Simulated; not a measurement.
# C₃H₉BrSn: a spread of methods and bases, part 2 of 2

Gaussian basis; the settings change from run to run.

### Step 7. wB97/x2c-TZVPPall

Set apart from the defaults: charge -1, multiplicity 2, restricted open-shell orbitals, a grid of angular degree 23, high accuracy.

in.yaml reads:

```yaml
crystal:
  periodic: [false, false, false]
  atoms:
    - {symbol: C, position_ang: [-1.824554, 0.958234, 0.176330]}
    - {symbol: Sn, position_ang: [0.157157, 0.258788, -0.195643]}
    - {symbol: C, position_ang: [1.341920, 0.097118, 1.572124]}
    - {symbol: C, position_ang: [0.220618, -1.489506, -1.418022]}
    - {symbol: Br, position_ang: [1.248745, 2.060293, -1.560963]}
    - {symbol: H, position_ang: [-2.374985, 0.228216, 0.772237]}
    - {symbol: H, position_ang: [-1.782745, 1.903884, 0.716324]}
    - {symbol: H, position_ang: [-2.341565, 1.111382, -0.770691]}
    - {symbol: H, position_ang: [2.364643, -0.166475, 1.303526]}
    - {symbol: H, position_ang: [0.933261, -0.672492, 2.229171]}
    - {symbol: H, position_ang: [1.346398, 1.051942, 2.097370]}
    - {symbol: H, position_ang: [-0.230942, -2.332333, -0.891955]}
    - {symbol: H, position_ang: [1.256111, -1.729627, -1.658205]}
    - {symbol: H, position_ang: [-0.326861, -1.308821, -2.342804]}
basis:
  gaussian: {orbitals: x2c-TZVPPall, final_grid: {core_spheres: 8, valence_spheres: 7, degree: 23}}
total_charge: -1
magnetization: {spin_polarized: false, initial_magnetization: 1}
hamiltonian: {xc: {name: wB97}}
accuracy: high
output: {forces: true}
```

Launch:

```sh
> dft run in.yaml --threads 2 --pin off --events-out ev --progress --plain --max-ram 32768MiB --backend cuda --devices 0, --max-vram 18GiB
```

Standard output:

```text
Functional definition: wB97
  name "wB97"
  cite "Chai & Head-Gordon, J. Chem. Phys. 128, 084106 (2008) doi:10.1063/1.2834918"
  cite "Becke, J. Chem. Phys. 107, 8554 (1997) doi:10.1063/1.475007"
  parameter omega = 0.4/bohr
  parameter cx1 = 1.13116
  parameter cx2 = -2.74915
  parameter cx3 = 12.0900
  parameter cx4 = -5.71642
  parameter css1 = -2.55352
  parameter css2 = 11.8926
  parameter css3 = -26.9452
  parameter css4 = 17.0927
  parameter cos1 = 3.99051
  parameter cos2 = -17.0066
  parameter cos3 = 1.07292
  parameter cos4 = 8.88211
  # The coefficients of nought are those of the uniform gas.
  exchange = spin_sum(e_x_unif_sr(omega)*poly(b97_u_x, 1, cx1, cx2, cx3, cx4)) + exact_x_lr(omega)
  correlation = spin_sum(e_c_pw_same_spin*poly(b97_u_same, 1, css1, css2, css3, css4))
      + integral(e_c_pw_opposite_spin*poly(b97_u_opposite, 1, cos1, cos2, cos3, cos4))
5743 factors; integrals over basis functions are off by at most 1.3e-7 eV
1013 factors; integrals over basis functions are off by at most 2.9e-9 eV
mean field evaluation 1: about -242271.9924 eV, gradient 4.3e1 eV
mean field evaluation 2: about -242271.9974 eV, gradient 4.3e1 eV
mean field evaluation 4: about -242276.3986 eV, gradient 3.8e0 eV
mean field evaluation 8: about -242276.4799 eV, gradient 1.0e0 eV
mean field evaluation 16: about -242276.6189 eV, gradient 1.9e-1 eV
mean field evaluation 32: about -242276.6192 eV, gradient 1.1e-6 eV
mean field -242276.61915726 eV, -8903.5015330384 hartree, gradient 5.4e-8 eV, S^2 0.750000; 6 other end points of the search recorded, 0 dependent functions left out
the calculation of the forces begins
reference -242276.61915589 eV, -8903.5015329882 hartree; 57, 56 occupied and 270, 271 virtual orbitals, 5743 factors
Total energy: -242276.61915589 eV, -8903.5015329882 hartree
Relativity: scalar
Atom 0 at    -1.824554     0.958234     0.176330 Å, force    -0.830568    -0.646180     0.654872 eV/Å
Atom 1 at     0.157157     0.258788    -0.195643 Å, force    -0.155820    -0.260317     0.195330 eV/Å
Atom 2 at     1.341920     0.097118     1.572124 Å, force    -0.258806    -0.791873     0.895831 eV/Å
Atom 3 at     0.220618    -1.489506    -1.418022 Å, force    -0.455818    -1.075235     0.364245 eV/Å
Atom 4 at     1.248745     2.060293    -1.560963 Å, force     1.913600     3.168673    -2.398891 eV/Å
Atom 5 at    -2.374985     0.228216     0.772237 Å, force    -0.533249     0.069710     0.163349 eV/Å
Atom 6 at    -1.782745     1.903884     0.716324 Å, force     0.065107     0.021011    -0.011688 eV/Å
Atom 7 at    -2.341565     1.111382    -0.770691 Å, force     0.051603     0.003382    -0.045462 eV/Å
Atom 8 at     2.364643    -0.166475     1.303526 Å, force     0.006363     0.008136    -0.060740 eV/Å
Atom 9 at     0.933261    -0.672492     2.229171 Å, force     0.224784    -0.137370     0.498255 eV/Å
Atom 10 at     1.346398     1.051942     2.097370 Å, force    -0.015868     0.043663    -0.046134 eV/Å
Atom 11 at    -0.230942    -2.332333    -0.891955 Å, force    -0.043370    -0.517940    -0.218450 eV/Å
Atom 12 at     1.256111    -1.729627    -1.658205 Å, force     0.033772     0.050320     0.016220 eV/Å
Atom 13 at    -0.326861    -1.308821    -2.342804 Å, force    -0.001729     0.064020    -0.006737 eV/Å
Dipole moment:    -0.322729    -0.532813     0.403877 e Å
```

Wall time 17 s (1 × H100 (card shared with other runs) with 2 threads of AMD EPYC 7R13, shared host); peak host memory 1.4 GiB.

Largest force 4.411 eV/Å.

### Step 8. HSE06/def2-TZVPD

Set apart from the defaults: unrestricted orbitals, D4 dispersion.

in.yaml: that of step 7 with these lines changed.

```diff
@@ -18,7 +18,4 @@
 basis:
-  gaussian: {orbitals: x2c-TZVPPall, final_grid: {core_spheres: 8, valence_spheres: 7, degree: 23}}
-total_charge: -1
-magnetization: {spin_polarized: false, initial_magnetization: 1}
-hamiltonian: {xc: {name: wB97}}
-accuracy: high
-output: {forces: true}
+  gaussian: {orbitals: def2-TZVPD}
+magnetization: {spin_polarized: true, initial_magnetization: 0}
+hamiltonian: {xc: {name: HSE06}, dispersion: d4}
```

The command is unchanged.

Standard output:

```text
Functional definition: HSE06
  name "HSE06"
  cite "Heyd, Scuseria & Ernzerhof, J. Chem. Phys. 118, 8207 (2003) doi:10.1063/1.1564060"
  cite "Krukau, Vydrov, Izmaylov & Scuseria, J. Chem. Phys. 125, 224106 (2006) doi:10.1063/1.2404663"
  cite "Heyd & Scuseria, J. Chem. Phys. 120, 7274 (2004) doi:10.1063/1.1668634"
  cite "Ernzerhof & Perdew, J. Chem. Phys. 109, 3313 (1998) doi:10.1063/1.476928"
  cite "Perdew, Burke & Ernzerhof, Phys. Rev. Lett. 77, 3865 (1996) doi:10.1103/PhysRevLett.77.3865"
  parent pbe
  parameter a = 0.25
  parameter omega = 0.11/bohr
  # The whole range is PBE's own exchange, as in plane waves. The composition of these papers is wPBEh.
  exchange = pbe_x - a*pbe_x_sr(omega) + a*exact_x_sr(omega)
  correlation = pbe_c
1941 factors; their error is unknown
233 factors; integrals over basis functions are off by at most 3.0e-6 eV
mean field evaluation 1: about -79109.5728 eV, gradient 6.1e1 eV
mean field evaluation 2: about -79099.3422 eV, gradient 7.0e1 eV
mean field evaluation 4: about -79126.2574 eV, gradient 3.6e0 eV
mean field evaluation 8: about -79126.3000 eV, gradient 5.8e-2 eV
mean field evaluation 16: about -79126.6590 eV, gradient 5.5e-5 eV
mean field -79126.65895312 eV, -2907.8510825515 hartree, gradient 2.5e-5 eV, S^2 0.000000; 0 other end points of the search recorded, 0 dependent functions left out
reference -79126.65902784 eV, -2907.8510852972 hartree; 42, 42 occupied and 263, 263 virtual orbitals, 1941 factors
Total energy: -79126.92615667 eV, -2907.8609021007 hartree
```

Run time: 6 s. Hardware: 1 × H100 (card shared with other runs) with 2 threads of AMD EPYC 7R13, shared host; peak host memory 0.93 GiB.

⟨S²⟩ 0.000.

### Step 9. All runs side by side

| level | charge | multiplicity | geometry | functions | energy (eV) | time |
| --- | --- | --- | --- | --- | --- | --- |
| B97/def2-mTZVP | -1 | 2 | shaken | 156 | -79123.408 | 2.2 min |
| B2GP-PLYP/STO-3G | 0 | 1 | relaxed | 69 | -234791.965 | 7.5 s |
| SVWN5/def2-mTZVP | 0 | 1 | relaxed | 156 | -79001.295 | 2.2 s |
| rPW86-PBE/def2-TZVPD | 0 | 1 | relaxed | 305 | -79849.452 | 13 s |
| LC-wPBE/def2-TZVPP | 0 | 1 | relaxed | 317 | -79128.354 | 7.5 s |
| wB97/x2c-TZVPPall | -1 | 2 | relaxed | 327 | -242276.619 | 17 s |
| HSE06/def2-TZVPD | 0 | 1 | relaxed | 305 | -79126.926 | 6 s |

### Step 10. Outcome

This closing draws on all 2 parts.

| quantity | value |
| --- | --- |
| runs | 7 |
| quickest | SVWN5/def2-mTZVP, 2.2 s |
| slowest | B97/def2-mTZVP, 2.2 min |
| spread of total energies, same state and geometry | 155790.7 eV |
| dipole, same state and geometry | 2.92 to 3.44 D |

What this shows: Run time spans a factor of 60, from SVWN5/def2-mTZVP to B97/def2-mTZVP. The jobs differ in tasks and options as well as level. The totals spread over 155791 eV; they can't be compared across methods or bases. Some of these runs are scalar-relativistic and others not, which shifts the totals of all-electron atoms past neon by eV; core potentials, where a basis has them, take the core out of the total altogether. At the PBE0-D4/def2-TZVP geometry and in the same state, runs without warnings or point charges leave forces up to 1.21 eV/Å (B2GP-PLYP/STO-3G). At that geometry and state the dipole changes by 18 % between the lowest and highest value.
